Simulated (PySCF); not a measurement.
# From one method to the next for NaBr

Aim: see what other levels and later steps give for NaBr.

Program: PySCF 2.14.0. Level of theory: method and basis as typed in the scripts. These are calculated values, not measurements.

1 further run of the same task is left out (it didn't finish).

### 1 Starting geometry

NaBr: 2 atoms, charge 0, spin multiplicity 1.

Bond lengths: Na1–Br2 2.877 Å.

### 2 The base run

File input.py:

```python
from pyscf import gto, scf, mp

mol = gto.M(
    atom='Na 0 0 0; Br 0 0 2.877',
    basis='crenbl',
    ecp={'Na': 'crenbl', 'Br': 'crenbl'},
    charge=0,
    spin=0,
    verbose=4,
)
mf = scf.RHF(mol)
mf.kernel()
mp.MP2(mf).kernel()
mf.dip_moment()
print('orbital energies (hartree):', mf.mo_energy[..., max(0, mol.nelec[1]-3):mol.nelec[0]+3].round(4))
```

Started as:

```bash
$ OMP_NUM_THREADS=1 python input.py
```

Log, shortened:

```text
[lines on the frontier levels of each cycle are left out]
PySCF version 2.14.0

[INPUT] verbose = 4
[INPUT] num. atoms = 2
[INPUT] num. electrons = 26
[INPUT] charge = 0
[INPUT] spin (= nelec alpha-beta = 2S) = 0
[INPUT] symmetry False subgroup None
[INPUT] Mole.unit = angstrom
[INPUT] Symbol           X                Y                Z      unit          X                Y                Z       unit  Magmom
[INPUT]  1 Na     0.000000000000   0.000000000000   0.000000000000 AA    0.000000000000   0.000000000000   0.000000000000 Bohr   0.0
[INPUT]  2 Br     0.000000000000   0.000000000000   2.877000000000 AA    0.000000000000   0.000000000000   5.436742060374 Bohr   0.0

nuclear repulsion = 28.1418537611262
number of shells = 20
number of NR pGTOs = 50
number of NR cGTOs = 50
basis = crenbl
ecp = {'Na': 'crenbl', 'Br': 'crenbl'}

******** <class 'pyscf.scf.hf.RHF'> ********
method = RHF
initial guess = minao
damping factor = 0
level_shift factor = 0
DIIS = <class 'pyscf.scf.diis.CDIIS'>
diis_start_cycle = 1
diis_space = 8
diis_damp = 0
SCF conv_tol = 1e-09
SCF conv_tol_grad = None
SCF max_cycles = 50
direct_scf = True
direct_scf_tol = 1e-13
Set gradient conv threshold to 3.16228e-05
Initial guess from minao.
init E= -180.249428028605
cycle= 1 E= -200.559661368038  delta_E= -20.3  |g|= 1.04  |ddm|= 5.21
cycle= 2 E= -200.602144762854  delta_E= -0.0425  |g|= 0.26  |ddm|= 0.397
cycle= 3 E= -200.605203300269  delta_E= -0.00306  |g|= 0.0405  |ddm|= 0.0908
cycle= 4 E= -200.605420435746  delta_E= -0.000217  |g|= 0.00525  |ddm|= 0.051
cycle= 5 E= -200.605451153755  delta_E= -3.07e-05  |g|= 0.0019  |ddm|= 0.0164
cycle= 6 E= -200.605454835244  delta_E= -3.68e-06  |g|= 0.000444  |ddm|= 0.0059
cycle= 7 E= -200.605455191615  delta_E= -3.56e-07  |g|= 3.39e-05  |ddm|= 0.00211
cycle= 8 E= -200.605455192232  delta_E= -6.18e-10  |g|= 8.63e-06  |ddm|= 0.000111
Extra cycle  E= -200.605455192253  delta_E= -2.03e-11  |g|= 3.06e-06  |ddm|= 2.36e-05
converged SCF energy = -200.605455192253

******** <class 'pyscf.mp.mp2.RMP2'> ********
nocc = 13, nmo = 50
E(RMP2) = -201.013227874522  E_corr = -0.407772682269185
E(SCS-RMP2) = -200.984916239607  E_corr = -0.379461047354075
E_corr(same-spin) = -0.126768659271862
E_corr(oppo-spin) = -0.281004022997323
Dipole moment(X, Y, Z, Debye):  0.00000, -0.00000, -12.04753
orbital energies (hartree): [-0.31   -0.2984 -0.2984 -0.0079  0.1332  0.7502]
```

Run time: 1.2 s. Hardware: 1 thread of Intel Xeon Platinum 8259CL at 2.50GHz, shared host; peak memory 0.13 GiB.

It gives: E(SCF) = -200.605455 Eh, 8 cycles, E(MP2) − E(SCF) = -0.40777 Eh, μ = 12.05 D (of the SCF density).

The bond length is a typed value, not an optimised one.

### 3 Population analysis

Edit 1 changes step after the SCF: mp2 → analyze.

input.py: that of step 2 with these lines changed.

```diff
@@ -1,2 +1,2 @@
-from pyscf import gto, scf, mp
+from pyscf import gto, scf
 
@@ -12,3 +12,3 @@
 mf.kernel()
-mp.MP2(mf).kernel()
+mf.mulliken_pop()
 mf.dip_moment()
```

Started as:

```bash
$ OMP_NUM_THREADS=1 python input.py
```

Log:

```text
[... 36 set-up lines left out, the same as in an earlier log ...]
init E= -180.249428028605
  HOMO = -0.468788996533492  LUMO = -0.0948797908665036  gap/eV = 10.17459
cycle= 1 E= -200.559661368038  delta_E= -20.3  |g|= 1.04  |ddm|= 5.21
  HOMO = -0.271120778926265  LUMO = -0.0118049662783979  gap/eV = 7.05634
cycle= 2 E= -200.602144762854  delta_E= -0.0425  |g|= 0.26  |ddm|= 0.397
  HOMO = -0.290477712790639  LUMO = -0.00988120884366772  gap/eV = 7.63542
cycle= 3 E= -200.605203300269  delta_E= -0.00306  |g|= 0.0405  |ddm|= 0.0908
  HOMO = -0.297447058543813  LUMO = -0.00880732249253047  gap/eV = 7.85429
cycle= 4 E= -200.605420435746  delta_E= -0.000217  |g|= 0.00525  |ddm|= 0.051
  HOMO = -0.297063258024975  LUMO = -0.00818029012607724  gap/eV = 7.86091
cycle= 5 E= -200.605451153755  delta_E= -3.07e-05  |g|= 0.0019  |ddm|= 0.0164
  HOMO = -0.298195628921862  LUMO = -0.00800295097007231  gap/eV = 7.89654
cycle= 6 E= -200.605454835244  delta_E= -3.68e-06  |g|= 0.000444  |ddm|= 0.0059
  HOMO = -0.298439355414329  LUMO = -0.00794222057744864  gap/eV = 7.90483
cycle= 7 E= -200.605455191615  delta_E= -3.56e-07  |g|= 3.39e-05  |ddm|= 0.00211
  HOMO = -0.29844171130584  LUMO = -0.00794121324028119  gap/eV = 7.90492
cycle= 8 E= -200.605455192232  delta_E= -6.18e-10  |g|= 8.63e-06  |ddm|= 0.000111
  HOMO = -0.298441563943287  LUMO = -0.00794151871428372  gap/eV = 7.90491
Extra cycle  E= -200.605455192253  delta_E= -2.03e-11  |g|= 3.06e-06  |ddm|= 2.36e-05
converged SCF energy = -200.605455192253
 ** Mulliken pop  **
pop of  0 Na 2s          -0.07849
pop of  0 Na 3s           1.18536
pop of  0 Na 4s           0.94072
pop of  0 Na 5s          -0.06257
pop of  0 Na 6s           0.15207
pop of  0 Na 7s           0.00682
pop of  0 Na 2px          0.05392
pop of  0 Na 2py          0.05392
pop of  0 Na 2pz          0.05413
pop of  0 Na 3px          0.48445
pop of  0 Na 3py          0.48445
pop of  0 Na 3pz          0.48597
pop of  0 Na 4px          0.98930
pop of  0 Na 4py          0.98930
pop of  0 Na 4pz          0.99204
pop of  0 Na 5px          0.47247
pop of  0 Na 5py          0.47247
pop of  0 Na 5pz          0.46918
pop of  1 Br 4s          -0.41788
pop of  1 Br 5s           1.14183
pop of  1 Br 6s           1.27224
pop of  1 Br 4px         -0.02945
pop of  1 Br 4py         -0.02945
pop of  1 Br 4pz         -0.02657
pop of  1 Br 5px          0.93213
pop of  1 Br 5py          0.93213
pop of  1 Br 5pz          0.84385
pop of  1 Br 6px          1.09718
pop of  1 Br 6py          1.09718
pop of  1 Br 6pz          1.04138
pop of  1 Br 3dxy         0.03152
pop of  1 Br 3dyz         0.03150
pop of  1 Br 3dz^2        0.03149
pop of  1 Br 3dxz         0.03150
pop of  1 Br 3dx2-y2      0.03152
pop of  1 Br 4dxy         0.37621
pop of  1 Br 4dyz         0.37603
pop of  1 Br 4dz^2        0.37595
pop of  1 Br 4dxz         0.37603
pop of  1 Br 4dx2-y2      0.37621
pop of  1 Br 5dxy         0.98779
pop of  1 Br 5dyz         0.98752
pop of  1 Br 5dz^2        0.98737
pop of  1 Br 5dxz         0.98752
pop of  1 Br 5dx2-y2      0.98779
pop of  1 Br 6dxy         0.60449
pop of  1 Br 6dyz         0.60495
pop of  1 Br 6dz^2        0.60512
pop of  1 Br 6dxz         0.60495
pop of  1 Br 6dx2-y2      0.60449
 ** Mulliken atomic charges  **
charge of    0Na =      0.85450
charge of    1Br =     -0.85450
Dipole moment(X, Y, Z, Debye):  0.00000, -0.00000, -12.04753
orbital energies (hartree): [-0.31   -0.2984 -0.2984 -0.0079  0.1332  0.7502]
```

It took 0.96 s on 1 thread of Intel Xeon Platinum 8259CL at 2.50GHz, shared host.

This run: E(SCF) = -200.605455 Eh (no change), 8 cycles, μ = 12.05 D.

### 4 ROHF

Edit 2 changes SCF type: RHF → ROHF.

input.py: that of step 2 with these lines changed.

```diff
@@ -10,3 +10,3 @@
 )
-mf = scf.RHF(mol)
+mf = scf.ROHF(mol)
 mf.kernel()
```

Started as:

```bash
$ OMP_NUM_THREADS=1 python input.py
```

Log, shortened:

```text
[lines on the frontier levels of each cycle are left out]
[... 20 set-up lines left out, the same as in an earlier log ...]
******** <class 'pyscf.scf.rohf.ROHF'> ********
method = ROHF
[... 12 set-up lines left out, the same as in an earlier log ...]
num. doubly occ = 13  num. singly occ = 0
[... 1 set-up line left out, the same as in an earlier log ...]
init E= -180.249428028605
cycle= 1 E= -200.559661368038  delta_E= -20.3  |g|= 1.04  |ddm|= 3.68
cycle= 2 E= -200.602144762854  delta_E= -0.0425  |g|= 0.26  |ddm|= 0.281
cycle= 3 E= -200.605203300269  delta_E= -0.00306  |g|= 0.0405  |ddm|= 0.0642
cycle= 4 E= -200.605420435746  delta_E= -0.000217  |g|= 0.00525  |ddm|= 0.036
cycle= 5 E= -200.605451153755  delta_E= -3.07e-05  |g|= 0.0019  |ddm|= 0.0116
cycle= 6 E= -200.605454835244  delta_E= -3.68e-06  |g|= 0.000444  |ddm|= 0.00417
cycle= 7 E= -200.605455191615  delta_E= -3.56e-07  |g|= 3.39e-05  |ddm|= 0.00149
cycle= 8 E= -200.605455192232  delta_E= -6.18e-10  |g|= 8.63e-06  |ddm|= 7.85e-05
Extra cycle  E= -200.605455192253  delta_E= -2.03e-11  |g|= 3.06e-06  |ddm|= 1.67e-05
converged SCF energy = -200.605455192253

WARN: RMP2 method does not support ROHF method. ROHF object is converted to UHF object and UMP2 method is called.

******** <class 'pyscf.mp.ump2.UMP2'> ********
nocc = (np.int64(13), np.int64(13)), nmo = (50, 50)
E(UMP2) = -201.013227874522  E_corr = -0.407772682269185
E(SCS-UMP2) = -200.984916239607  E_corr = -0.379461047354075
E_corr(same-spin) = -0.126768659271862
E_corr(oppo-spin) = -0.281004022997323
Dipole moment(X, Y, Z, Debye):  0.00000,  0.00000, -12.04753
orbital energies (hartree): [-0.31   -0.2984 -0.2984 -0.0079  0.1332  0.7502]
```

Wall time 1.2 s (1 thread of Intel Xeon Platinum 8259CL at 2.50GHz, shared host).

Outcome: E(SCF) = -200.605455 Eh (no change), 8 cycles, E(MP2) − E(SCF) = -0.40777 Eh, μ = 12.05 D (of the SCF density).

### 5 X3lyp (RKS)

Edit 3 changes functional: none (Hartree–Fock) → x3lyp; SCF type: RHF → RKS; step after the SCF: mp2 → analyze.

input.py: that of step 2 with these lines changed.

```diff
@@ -1,2 +1,2 @@
-from pyscf import gto, scf, mp
+from pyscf import gto, dft
 
@@ -10,5 +10,5 @@
 )
-mf = scf.RHF(mol)
+mf = dft.RKS(mol, xc='x3lyp')
 mf.kernel()
-mp.MP2(mf).kernel()
+mf.mulliken_pop()
 mf.dip_moment()
```

Started as:

```bash
$ OMP_NUM_THREADS=1 python input.py
```

Log:

```text
[... 20 set-up lines left out, the same as in an earlier log ...]
******** <class 'pyscf.dft.rks.RKS'> ********
method = RKS
[... 12 set-up lines left out, the same as in an earlier log ...]
XC library pyscf.dft.libxc version 7.0.0
    S. Lehtola, C. Steigemann, M. J.T. Oliveira, and M. A.L. Marques.,  SoftwareX 7, 1–5 (2018)
XC functionals = x3lyp
    X. Xu and W. A. Goddard.,  Proc. Natl. Acad. Sci. U. S. A. 101, 2673 (2004)
radial grids:
    Treutler-Ahlrichs [JCP 102, 346 (1995); DOI:10.1063/1.469408] (M4) radial grids
[... 1 set-up line left out, the same as in an earlier log ...]
becke partition: Becke, JCP 88, 2547 (1988); DOI:10.1063/1.454033
pruning grids: <function nwchem_prune>
grids dens level: 3
symmetrized grids: False
atomic radii adjust function: <function treutler_atomic_radii_adjust>
small_rho_cutoff = 0
[... 2 set-up lines left out, the same as in an earlier log ...]
tot grids = 38528
init E= -183.862433567069
  HOMO = -0.425912286132893  LUMO = -0.132447791466062  gap/eV = 7.98558
cycle= 1 E= -203.679615971659  delta_E= -19.8  |g|= 0.68  |ddm|= 4.69
  HOMO = -0.0879330051473361  LUMO = -0.0590836204323528  gap/eV = 0.78503
cycle= 2 E= -203.596045875804  delta_E= 0.0836  |g|= 0.585  |ddm|= 1.66
  HOMO = -0.254333922752813  LUMO = -0.0724140103866291  gap/eV = 4.95029
cycle= 3 E= -203.741701393196  delta_E= -0.146  |g|= 0.214  |ddm|= 1.35
  HOMO = -0.200089852137531  LUMO = -0.0765760310404291  gap/eV = 3.36098
cycle= 4 E= -203.756460607107  delta_E= -0.0148  |g|= 0.024  |ddm|= 0.302
  HOMO = -0.190033621613612  LUMO = -0.0793009774593574  gap/eV = 3.01319
cycle= 5 E= -203.75682812016  delta_E= -0.000368  |g|= 0.00537  |ddm|= 0.0772
  HOMO = -0.191506077051729  LUMO = -0.0787358090095736  gap/eV = 3.06864
cycle= 6 E= -203.756839076374  delta_E= -1.1e-05  |g|= 0.00135  |ddm|= 0.00976
  HOMO = -0.191777154704858  LUMO = -0.078665664271131  gap/eV = 3.07792
cycle= 7 E= -203.756839509  delta_E= -4.33e-07  |g|= 0.000272  |ddm|= 0.00173
  HOMO = -0.191875110429063  LUMO = -0.0786760125825996  gap/eV = 3.08030
cycle= 8 E= -203.756839532651  delta_E= -2.37e-08  |g|= 2.34e-05  |ddm|= 0.000551
  HOMO = -0.191873427789472  LUMO = -0.0786793921281652  gap/eV = 3.08017
cycle= 9 E= -203.756839532719  delta_E= -6.76e-11  |g|= 2.61e-06  |ddm|= 3.13e-05
  HOMO = -0.191875005932897  LUMO = -0.0786795766860031  gap/eV = 3.08020
Extra cycle  E= -203.756839532719  delta_E= -4.26e-13  |g|= 2.72e-06  |ddm|= 1.34e-05
converged SCF energy = -203.756839532719
 ** Mulliken pop  **
pop of  0 Na 2s          -0.07730
pop of  0 Na 3s           1.16305
pop of  0 Na 4s           0.92178
pop of  0 Na 5s          -0.01523
pop of  0 Na 6s           0.25444
pop of  0 Na 7s           0.02218
pop of  0 Na 2px          0.05525
pop of  0 Na 2py          0.05525
pop of  0 Na 2pz          0.05541
pop of  0 Na 3px          0.49724
pop of  0 Na 3py          0.49724
pop of  0 Na 3pz          0.49827
pop of  0 Na 4px          0.95923
pop of  0 Na 4py          0.95923
pop of  0 Na 4pz          0.96128
pop of  0 Na 5px          0.48848
pop of  0 Na 5py          0.48848
pop of  0 Na 5pz          0.48564
pop of  1 Br 4s          -0.44533
pop of  1 Br 5s           1.25249
pop of  1 Br 6s           1.19255
pop of  1 Br 4px         -0.02990
pop of  1 Br 4py         -0.02990
pop of  1 Br 4pz         -0.02544
pop of  1 Br 5px          0.91637
pop of  1 Br 5py          0.91637
pop of  1 Br 5pz          0.78669
pop of  1 Br 6px          1.11333
pop of  1 Br 6py          1.11333
pop of  1 Br 6pz          0.96957
pop of  1 Br 3dxy         0.03203
pop of  1 Br 3dyz         0.03200
pop of  1 Br 3dz^2        0.03199
pop of  1 Br 3dxz         0.03200
pop of  1 Br 3dx2-y2      0.03203
pop of  1 Br 4dxy         0.38658
pop of  1 Br 4dyz         0.38629
pop of  1 Br 4dz^2        0.38617
pop of  1 Br 4dxz         0.38629
pop of  1 Br 4dx2-y2      0.38658
pop of  1 Br 5dxy         0.99601
pop of  1 Br 5dyz         0.99550
pop of  1 Br 5dz^2        0.99530
pop of  1 Br 5dxz         0.99550
pop of  1 Br 5dx2-y2      0.99600
pop of  1 Br 6dxy         0.58538
pop of  1 Br 6dyz         0.58621
pop of  1 Br 6dz^2        0.58650
pop of  1 Br 6dxz         0.58621
pop of  1 Br 6dx2-y2      0.58538
 ** Mulliken atomic charges  **
charge of    0Na =      0.73007
charge of    1Br =     -0.73007
Dipole moment(X, Y, Z, Debye):  0.00000,  0.00000, -10.38899
orbital energies (hartree): [-0.2162 -0.1919 -0.1919 -0.0787  0.0668  0.5591]
```

Run time: 2.2 s. Hardware: 1 thread of Intel Xeon Platinum 8259CL at 2.50GHz, shared host; peak memory 0.19 GiB.

Outcome: E(SCF) = -203.756840 Eh, 9 cycles, μ = 10.39 D.

### 6 UHF

Edit 4 changes SCF type: RHF → UHF.

File input.py:

```python
from pyscf import gto, scf, mp

mol = gto.M(
    atom='Na 0 0 0; Br 0 0 2.877',
    basis='crenbl',
    ecp={'Na': 'crenbl', 'Br': 'crenbl'},
    charge=0,
    spin=0,
    verbose=4,
)
mf = scf.UHF(mol)
mf.kernel()
mp.MP2(mf).kernel()
mf.dip_moment()
print('orbital energies (hartree):', [e[max(0, n-3):n+3].round(4) for e, n in zip(mf.mo_energy, mol.nelec)])
```

Started as:

```bash
$ OMP_NUM_THREADS=1 python input.py
```

Log:

```text
[... 20 set-up lines left out, the same as in an earlier log ...]
******** <class 'pyscf.scf.uhf.UHF'> ********
method = UHF
[... 12 set-up lines left out, the same as in an earlier log ...]
number electrons alpha = 13  beta = 13
[... 1 set-up line left out, the same as in an earlier log ...]
init E= -180.222792379702
[... the frontier-level lines of each cycle are left out ...]
cycle= 1 E= -200.55915456688  delta_E= -20.3  |g|= 0.737  |ddm|= 3.68
cycle= 2 E= -200.602123643524  delta_E= -0.043  |g|= 0.184  |ddm|= 0.283
cycle= 3 E= -200.605190876114  delta_E= -0.00307  |g|= 0.0285  |ddm|= 0.0653
cycle= 4 E= -200.605417193371  delta_E= -0.000226  |g|= 0.00382  |ddm|= 0.0364
cycle= 5 E= -200.605450685152  delta_E= -3.35e-05  |g|= 0.0014  |ddm|= 0.012
cycle= 6 E= -200.605454772682  delta_E= -4.09e-06  |g|= 0.000331  |ddm|= 0.00439
cycle= 7 E= -200.605455176447  delta_E= -4.04e-07  |g|= 5.37e-05  |ddm|= 0.00157
cycle= 8 E= -200.605455185494  delta_E= -9.05e-09  |g|= 3.31e-05  |ddm|= 0.000164
cycle= 9 E= -200.605455190528  delta_E= -5.03e-09  |g|= 1.68e-05  |ddm|= 0.00014
cycle= 10 E= -200.605455192245  delta_E= -1.72e-09  |g|= 1.75e-06  |ddm|= 0.000132
cycle= 11 E= -200.605455192255  delta_E= -9.92e-12  |g|= 1.3e-07  |ddm|= 1.32e-05
Extra cycle  E= -200.605455192255  delta_E=    0  |g|= 3.94e-08  |ddm|= 6.36e-07
converged SCF energy = -200.605455192255  <S^2> = -3.5527137e-15  2S+1 = 1

******** <class 'pyscf.mp.ump2.UMP2'> ********
nocc = (np.int64(13), np.int64(13)), nmo = (50, 50)
E(UMP2) = -201.013227906631  E_corr = -0.407772714376052
E(SCS-UMP2) = -200.98491627109  E_corr = -0.379461078834365
E_corr(same-spin) = -0.126768667404112
E_corr(oppo-spin) = -0.28100404697194
Dipole moment(X, Y, Z, Debye): -0.00000,  0.00000, -12.04752
orbital energies (hartree): [array([-0.31  , -0.2984, -0.2984, -0.0079,  0.1332,  0.7502]), array([-0.31  , -0.2984, -0.2984, -0.0079,  0.1332,  0.7502])]
```

Wall time 1.3 s (1 thread of Intel Xeon Platinum 8259CL at 2.50GHz, shared host).

Result: E(SCF) = -200.605455 Eh (no change), 11 cycles, E(MP2) − E(SCF) = -0.40777 Eh, μ = 12.05 D (of the SCF density).

### 7 SCF alone

Edit 5 changes step after the SCF: mp2 → none.

input.py: that of step 2 with these lines changed.

```diff
@@ -1,2 +1,2 @@
-from pyscf import gto, scf, mp
+from pyscf import gto, scf
 
@@ -12,3 +12,2 @@
 mf.kernel()
-mp.MP2(mf).kernel()
 mf.dip_moment()
```

Started as:

```bash
$ OMP_NUM_THREADS=1 python input.py
```

Log, shortened:

```text
[lines on the frontier levels of each cycle are left out]
[... 36 set-up lines left out, the same as in an earlier log ...]
init E= -180.249428028605
cycle= 1 E= -200.559661368038  delta_E= -20.3  |g|= 1.04  |ddm|= 5.21
cycle= 2 E= -200.602144762854  delta_E= -0.0425  |g|= 0.26  |ddm|= 0.397
cycle= 3 E= -200.605203300269  delta_E= -0.00306  |g|= 0.0405  |ddm|= 0.0908
cycle= 4 E= -200.605420435746  delta_E= -0.000217  |g|= 0.00525  |ddm|= 0.051
cycle= 5 E= -200.605451153755  delta_E= -3.07e-05  |g|= 0.0019  |ddm|= 0.0164
cycle= 6 E= -200.605454835244  delta_E= -3.68e-06  |g|= 0.000444  |ddm|= 0.0059
cycle= 7 E= -200.605455191615  delta_E= -3.56e-07  |g|= 3.39e-05  |ddm|= 0.00211
cycle= 8 E= -200.605455192232  delta_E= -6.18e-10  |g|= 8.63e-06  |ddm|= 0.000111
Extra cycle  E= -200.605455192253  delta_E= -2.03e-11  |g|= 3.06e-06  |ddm|= 2.36e-05
converged SCF energy = -200.605455192253
Dipole moment(X, Y, Z, Debye):  0.00000, -0.00000, -12.04753
orbital energies (hartree): [-0.31   -0.2984 -0.2984 -0.0079  0.1332  0.7502]
```

Wall time 0.88 s (1 thread of Intel Xeon Platinum 8259CL at 2.50GHz, shared host).

Result: E(SCF) = -200.605455 Eh (no change), 8 cycles, μ = 12.05 D.

### 8 Comparison

```csv
run,E(SCF) (hartree),from base (eV),cycles,gap (eV),SCF dipole (D),after the SCF
base,-200.605455,0,8,7.90,12.05,MP2 correlation -11.096 eV
population analysis,-200.605455,0.0000,8,7.90,12.05,n/a
ROHF,-200.605455,0.0000,8,n/a,12.05,MP2 correlation -11.096 eV
x3lyp (RKS),-203.756840,not comparable,9,3.08,10.39,n/a
UHF,-200.605455,0.0000,11,7.90,12.05,MP2 correlation -11.096 eV
SCF alone,-200.605455,0.0000,8,7.90,12.05,n/a
```

Wall time on 1 thread of Intel Xeon Platinum 8259CL at 2.50GHz, shared host, start-up included: base 1.2 s; population analysis 0.96 s; ROHF 1.2 s; x3lyp (RKS) 2.2 s; UHF 1.3 s; SCF alone 0.88 s.

What this shows: The SCF energy stays the same, to the digits that matter, with ROHF or UHF. A lower total energy from another functional means nothing by itself. The base needs 8 cycles and the run with UHF needs 11.
